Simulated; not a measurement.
# C3H12InN: one molecule under many settings

How do the results and run time of C3H12InN respond when the settings are drawn wide?

Method: the settings change from run to run; program: unnamed code, Gaussian basis.

1 further run of the same task is left out (for a known fault of the program). Runs told in other sessions of the task aren't counted.

### Step 1. The geometry

An earlier PBE0-D4 in a triple-zeta def2 set relaxation fixed the geometry. In takes a core potential in def2 sets; no spin-orbit term is included.

17 atoms, charge 0, spin multiplicity 1.

Atoms are counted from 1 here; the program's logs count them from 0.

Bond lengths: C1–N2 1.464 Å, C1–H6 1.090 Å, C1–H7 1.090 Å, C1–H8 1.094 Å, N2–In3 2.403 Å, N2–H9 1.014 Å, N2–H10 1.014 Å, In3–C4 2.176 Å, In3–C5 2.176 Å, In3–H11 1.747 Å, C4–H12 1.093 Å, C4–H13 1.093 Å, C4–H14 1.093 Å, C5–H15 1.093 Å, C5–H16 1.093 Å, C5–H17 1.093 Å. Angles: N2–C1–H6 109.0°, N2–C1–H7 109.0°, N2–C1–H8 113.2°, H6–C1–H7 107.8°, H6–C1–H8 108.9°, H7–C1–H8 108.9°, C1–N2–In3 113.5°, C1–N2–H9 110.8°, C1–N2–H10 110.8°, In3–N2–H9 107.4°, In3–N2–H10 107.4°, H9–N2–H10 106.7°, N2–In3–C4 96.6°, N2–In3–C5 96.6°, N2–In3–H11 95.6°, C4–In3–C5 118.7°, C4–In3–H11 118.9°, C5–In3–H11 118.9° and more.

### Step 2. B97M-V/def2-SVP

Options: atoms shaken by 0.15 Å, high accuracy.

in.yaml reads:

```yaml
crystal:
  periodic: [false, false, false]
  atoms:
    - {symbol: C, position_ang: [0.282702, 1.688903, -1.305751]}
    - {symbol: N, position_ang: [1.093872, 1.011390, -0.462477]}
    - {symbol: In, position_ang: [0.280580, -0.761929, 1.087823]}
    - {symbol: C, position_ang: [0.388499, -2.300532, -0.590923]}
    - {symbol: C, position_ang: [-1.783777, 0.130286, 1.630327]}
    - {symbol: H, position_ang: [-0.702745, 1.907333, -1.135484]}
    - {symbol: H, position_ang: [0.246498, 0.843489, -2.024865]}
    - {symbol: H, position_ang: [0.414388, 2.477144, -2.084512]}
    - {symbol: H, position_ang: [0.938087, 2.029773, 0.269720]}
    - {symbol: H, position_ang: [1.969252, 0.915099, -0.558305]}
    - {symbol: H, position_ang: [1.774523, -0.771691, 2.277573]}
    - {symbol: H, position_ang: [0.525754, -3.063481, 0.021873]}
    - {symbol: H, position_ang: [1.248545, -2.241143, -1.075521]}
    - {symbol: H, position_ang: [-0.472654, -1.961885, -1.414314]}
    - {symbol: H, position_ang: [-2.420143, 0.043820, 0.738911]}
    - {symbol: H, position_ang: [-2.102780, -0.522959, 2.567958]}
    - {symbol: H, position_ang: [-1.630855, 1.250927, 1.910514]}
basis:
  gaussian: {orbitals: def2-SVP}
hamiltonian: {xc: {name: B97M-V}}
accuracy: high
```

On the command line:

```
dft run in.yaml --threads 4 --pin off --events-out ev --progress --plain --max-ram 11315MiB
```

The log of the run:

```text
Functional definition: B97M-V
  name "B97M-V"
  cite "Mardirossian & Head-Gordon, J. Chem. Phys. 142, 074111 (2015) doi:10.1063/1.4907719"
  cite "Becke, J. Chem. Phys. 107, 8554 (1997) doi:10.1063/1.475007"
  cite "Vydrov & Van Voorhis, J. Chem. Phys. 133, 244103 (2010) doi:10.1063/1.3521275"
  # Of w^i u^j: cxij and so on, Table III.
  parameter cx00 = 1.000
  parameter cx01 = 1.308
  parameter cx02 = 1.901
  parameter cx10 = 0.416
  parameter cx11 = 3.070
  parameter css00 = 1.000
  parameter css02 = -1.855
  parameter css10 = -5.668
  parameter css32 = -20.497
  parameter css42 = -20.364
  parameter cos00 = 1.000
  parameter cos01 = 1.573
  parameter cos03 = -6.298
  parameter cos10 = 2.535
  parameter cos32 = -6.427
  parameter b = 6.0
  parameter c = 0.01
  gx(w, u) = cx00 + cx01*u + cx02*u^2 + (cx10 + cx11*u)*w
  gss(w, u) = css00 + css02*u^2 + css10*w + (css32*w^3 + css42*w^4)*u^2
  gos(w, u) = cos00 + cos01*u + cos03*u^3 + cos10*w + cos32*w^3*u^2
  exchange = spin_sum(e_x_unif_s*gx(b97_w, b97_u_x))
  correlation = spin_sum(e_c_pw_mod_same_spin*gss(b97_w, b97_u_same))
      + integral(e_c_pw_mod_opposite_spin*gos(b97_w_opposite, b97_u_opposite)) + vv10(b, c)
3653 factors; integrals over basis functions are off by at most 4.2e-8 eV
mean field evaluation 1: about -9942.2618 eV, gradient 8.6e1 eV
mean field evaluation 2: about -9909.6820 eV, gradient 1.3e2 eV
mean field evaluation 4: about -9960.8552 eV, gradient 1.1e1 eV
mean field evaluation 8: about -9961.1408 eV, gradient 3.0e-1 eV
mean field evaluation 16: about -9961.1410 eV, gradient 3.7e-5 eV
mean field -9961.14102502 eV, -366.0651807657 hartree, gradient 3.1e-8 eV, S^2 0.000000; 0 other end points of the search recorded, 0 dependent functions left out
reference -9961.14103322 eV, -366.0651810669 hartree; 29, 29 occupied and 113, 113 virtual orbitals, 3653 factors
Total energy: -9961.14103322 eV, -366.0651810669 hartree
```

It took 48 s on 4 threads of Arm Neoverse V2, shared host; peak memory 1.1 GiB.

### Step 3. HF/def2-TZVPD

Options: atoms shaken by 0.03 Å, the search for lower states set to light.

in.yaml reads:

```yaml
crystal:
  periodic: [false, false, false]
  atoms:
    - {symbol: C, position_ang: [0.135217, 1.441875, -1.395735]}
    - {symbol: N, position_ang: [1.053235, 1.200902, -0.284557]}
    - {symbol: In, position_ang: [0.297026, -0.720697, 1.086289]}
    - {symbol: C, position_ang: [0.405689, -2.170937, -0.546812]}
    - {symbol: C, position_ang: [-1.596992, 0.118496, 1.604025]}
    - {symbol: H, position_ang: [-0.865414, 1.640804, -0.948878]}
    - {symbol: H, position_ang: [0.133255, 0.636319, -2.049131]}
    - {symbol: H, position_ang: [0.449036, 2.384203, -1.987093]}
    - {symbol: H, position_ang: [1.056184, 1.941061, 0.312208]}
    - {symbol: H, position_ang: [1.998377, 1.017064, -0.606197]}
    - {symbol: H, position_ang: [1.687098, -0.622714, 2.188174]}
    - {symbol: H, position_ang: [0.289077, -3.207832, -0.177341]}
    - {symbol: H, position_ang: [1.301880, -2.106300, -1.088349]}
    - {symbol: H, position_ang: [-0.358363, -2.031000, -1.329534]}
    - {symbol: H, position_ang: [-2.294030, 0.077914, 0.714089]}
    - {symbol: H, position_ang: [-2.074866, -0.510240, 2.415426]}
    - {symbol: H, position_ang: [-1.508066, 1.113727, 2.019351]}
basis:
  gaussian: {orbitals: def2-TZVPD}
hamiltonian: {xc: {name: HF}}
scf: {lower_state_search: light}
output: {forces: true}
```

Same command.

The log of the run, shortened:

```text
Functional definition: HF
  name "HF"
  cite "Fock, Z. Phys. 61, 126 (1930) doi:10.1007/BF01340294"
  parent pbe
[...]
2138 factors; their error is unknown
[...]
mean field -9912.66231965 eV, -364.2836212033 hartree, gradient 1.4e-5 eV, S^2 0.000000; 0 other end points of the search recorded, 0 dependent functions left out
[...]
reference -9912.66231965 eV, -364.2836212033 hartree; 29, 29 occupied and 283, 283 virtual orbitals, 2138 factors
Total energy: -9912.66231965 eV, -364.2836212033 hartree
Atom 0 at     0.135217     1.441875    -1.395735 Å, force     0.051699     3.666356     0.707191 eV/Å
Atom 1 at     1.053235     1.200902    -0.284557 Å, force     0.380068    -2.630659    -1.897092 eV/Å
Atom 2 at     0.297026    -0.720697     1.086289 Å, force     0.958335    -0.090181    -0.260145 eV/Å
[...]
Atom 7 at     0.449036     2.384203    -1.987093 Å, force    -0.666019    -1.610623     0.900073 eV/Å
Atom 8 at     1.056184     1.941061     0.312208 Å, force     0.255006     2.164231     1.664931 eV/Å
Atom 9 at     1.998377     1.017064    -0.606197 Å, force    -0.668927     0.269471     0.294216 eV/Å
Atom 10 at     1.687098    -0.622714     2.188174 Å, force    -0.172467    -0.064873    -0.017605 eV/Å
Atom 11 at     0.289077    -3.207832    -0.177341 Å, force     0.168694     0.631532    -0.256918 eV/Å
Atom 12 at     1.301880    -2.106300    -1.088349 Å, force     1.522900    -0.038764    -0.385029 eV/Å
Atom 13 at    -0.358363    -2.031000    -1.329534 Å, force    -0.009451    -0.000787     0.628989 eV/Å
Atom 14 at    -2.294030     0.077914     0.714089 Å, force     0.805469     0.344376     1.229390 eV/Å
Atom 15 at    -2.074866    -0.510240     2.415426 Å, force     0.505750     0.755581    -1.026488 eV/Å
Atom 16 at    -1.508066     1.113727     2.019351 Å, force    -0.185299     0.179678    -0.226787 eV/Å
Dipole moment:     0.138214     0.642668    -0.488834 e Å
```

Wall time 8 s (4 threads of Arm Neoverse V2, shared host); peak memory 1.3 GiB.

Largest force 3.734 eV/Å, dipole 3.93 D.

### Step 4. revPBE0/def2-SVPD

Set apart from the defaults: atoms shaken by 0.15 Å, D3(BJ) dispersion.

in.yaml reads:

```yaml
crystal:
  periodic: [false, false, false]
  atoms:
    - {symbol: C, position_ang: [0.004703, 1.444937, -1.589675]}
    - {symbol: N, position_ang: [1.163042, 1.195195, -0.225165]}
    - {symbol: In, position_ang: [0.373439, -1.142592, 1.068209]}
    - {symbol: C, position_ang: [0.460519, -2.000464, -0.489659]}
    - {symbol: C, position_ang: [-1.630333, 0.449580, 1.522590]}
    - {symbol: H, position_ang: [-0.939200, 1.519140, -1.134888]}
    - {symbol: H, position_ang: [0.034572, 0.418229, -2.038204]}
    - {symbol: H, position_ang: [0.660408, 2.465202, -1.879034]}
    - {symbol: H, position_ang: [1.412448, 2.096629, 0.151758]}
    - {symbol: H, position_ang: [1.727395, 1.070385, -0.530087]}
    - {symbol: H, position_ang: [1.907412, -0.597701, 1.967458]}
    - {symbol: H, position_ang: [0.265909, -2.997984, -0.069672]}
    - {symbol: H, position_ang: [1.122845, -2.109619, -1.068223]}
    - {symbol: H, position_ang: [-0.450817, -2.195582, -1.181346]}
    - {symbol: H, position_ang: [-2.272555, 0.103258, 0.865072]}
    - {symbol: H, position_ang: [-2.232041, -0.300699, 2.403223]}
    - {symbol: H, position_ang: [-1.634191, 0.970116, 2.074517]}
basis:
  gaussian: {orbitals: def2-SVPD}
hamiltonian: {xc: {name: revPBE0}, dispersion: d3bj}
```

The command is unchanged.

The log of the run:

```text
Functional definition: revPBE0
  name "revPBE0"
  cite "Zhang & Yang, Phys. Rev. Lett. 80, 890 (1998) doi:10.1103/PhysRevLett.80.890"
  cite "Adamo & Barone, J. Chem. Phys. 110, 6158 (1999) doi:10.1063/1.478522"
  cite "Perdew, Burke & Ernzerhof, Phys. Rev. Lett. 77, 3865 (1996) doi:10.1103/PhysRevLett.77.3865"
  parameter a = 0.25
  parameter kappa = 1.245
  parameter beta = 0.06672455060314922
  exchange = (1 - a)*pbe_x(kappa = kappa, mu = beta*pi^2/3) + a*exact_x
  correlation = pbe_c(beta = beta)
1865 factors; their error is unknown
mean field evaluation 1: about -9925.3453 eV, gradient 9.5e1 eV
mean field evaluation 2: about -9881.3171 eV, gradient 1.4e2 eV
mean field evaluation 4: about -9946.2638 eV, gradient 1.3e1 eV
mean field evaluation 8: about -9946.6709 eV, gradient 9.9e-2 eV
mean field evaluation 16: about -9946.7147 eV, gradient 5.1e-5 eV
mean field -9946.71466981 eV, -365.5350219900 hartree, gradient 5.1e-5 eV, S^2 0.000000; 0 other end points of the search recorded, 0 dependent functions left out
reference -9946.71473358 eV, -365.5350243337 hartree; 29, 29 occupied and 179, 179 virtual orbitals, 1865 factors
Total energy: -9947.43287626 eV, -365.5614155905 hartree
```

Wall time 3.4 s (4 threads of Arm Neoverse V2, shared host).

### Step 5. PBE0/def2-SVP

Set apart from the defaults: D3(BJ) with three-body dispersion.

in.yaml reads:

```yaml
crystal:
  periodic: [false, false, false]
  atoms:
    - {symbol: C, position_ang: [0.150464, 1.465725, -1.383659]}
    - {symbol: N, position_ang: [1.033216, 1.161353, -0.256568]}
    - {symbol: In, position_ang: [0.311233, -0.727455, 1.041526]}
    - {symbol: C, position_ang: [0.381783, -2.181500, -0.575229]}
    - {symbol: C, position_ang: [-1.617786, 0.093596, 1.622760]}
    - {symbol: H, position_ang: [-0.852375, 1.664183, -1.004914]}
    - {symbol: H, position_ang: [0.094421, 0.593709, -2.035541]}
    - {symbol: H, position_ang: [0.483690, 2.326224, -1.971232]}
    - {symbol: H, position_ang: [1.100248, 1.953228, 0.372522]}
    - {symbol: H, position_ang: [1.974122, 0.965593, -0.578571]}
    - {symbol: H, position_ang: [1.633730, -0.666596, 2.181547]}
    - {symbol: H, position_ang: [0.273592, -3.194058, -0.179212]}
    - {symbol: H, position_ang: [1.336890, -2.140128, -1.105390]}
    - {symbol: H, position_ang: [-0.423817, -2.020494, -1.295483]}
    - {symbol: H, position_ang: [-2.309842, 0.129355, 0.778141]}
    - {symbol: H, position_ang: [-2.074857, -0.525361, 2.398445]}
    - {symbol: H, position_ang: [-1.513612, 1.102222, 2.031056]}
basis:
  gaussian: {orbitals: def2-SVP}
hamiltonian: {xc: {name: PBE0}, dispersion: d3bjatm}
output: {forces: true}
```

Launched as before.

The log of the run, shortened:

```text
Functional definition: PBE0
  name "PBE0"
  cite "Adamo & Barone, J. Chem. Phys. 110, 6158 (1999) doi:10.1063/1.478522"
  cite "Perdew, Burke & Ernzerhof, Phys. Rev. Lett. 77, 3865 (1996) doi:10.1103/PhysRevLett.77.3865"
  parent pbe
[...]
1544 factors; integrals over basis functions are off by at most 1.6e-3 eV
[...]
mean field -9960.96270445 eV, -366.0586276056 hartree, gradient 2.1e-5 eV, S^2 0.000000; 0 other end points of the search recorded, 0 dependent functions left out
[...]
reference -9960.96274376 eV, -366.0586290503 hartree; 29, 29 occupied and 113, 113 virtual orbitals, 1544 factors
Total energy: -9961.27294657 eV, -366.0700287933 hartree
Atom 0 at     0.150464     1.465725    -1.383659 Å, force     0.282601    -0.079015     0.341878 eV/Å
Atom 1 at     1.033216     1.161353    -0.256568 Å, force    -0.343808    -0.115806    -0.195715 eV/Å
[...]
Atom 7 at     0.483690     2.326224    -1.971232 Å, force     0.076158     0.236202    -0.175369 eV/Å
Atom 8 at     1.100248     1.953228     0.372522 Å, force     0.049503     0.195524     0.176561 eV/Å
Atom 9 at     1.974122     0.965593    -0.578571 Å, force     0.259540    -0.041892    -0.052220 eV/Å
Atom 10 at     1.633730    -0.666596     2.181547 Å, force     0.063309     0.001609     0.055956 eV/Å
Atom 11 at     0.273592    -3.194058    -0.179212 Å, force    -0.030697    -0.274776     0.106410 eV/Å
Atom 12 at     1.336890    -2.140128    -1.105390 Å, force     0.253588     0.005277    -0.145459 eV/Å
Atom 13 at    -0.423817    -2.020494    -1.295483 Å, force    -0.220391     0.041774    -0.196587 eV/Å
Atom 14 at    -2.309842     0.129355     0.778141 Å, force    -0.191420     0.008886    -0.230590 eV/Å
Atom 15 at    -2.074857    -0.525361     2.398445 Å, force    -0.125858    -0.169081     0.210586 eV/Å
Atom 16 at    -1.513612     1.102222     2.031056 Å, force     0.021245     0.271247     0.111711 eV/Å
Dipole moment:     0.203264     0.725839    -0.566496 e Å
```

Run time: 3 s. Hardware: 4 threads of Arm Neoverse V2, shared host.

Largest force 0.451 eV/Å, dipole 4.53 D.

(Continued in part 2 of 2.)
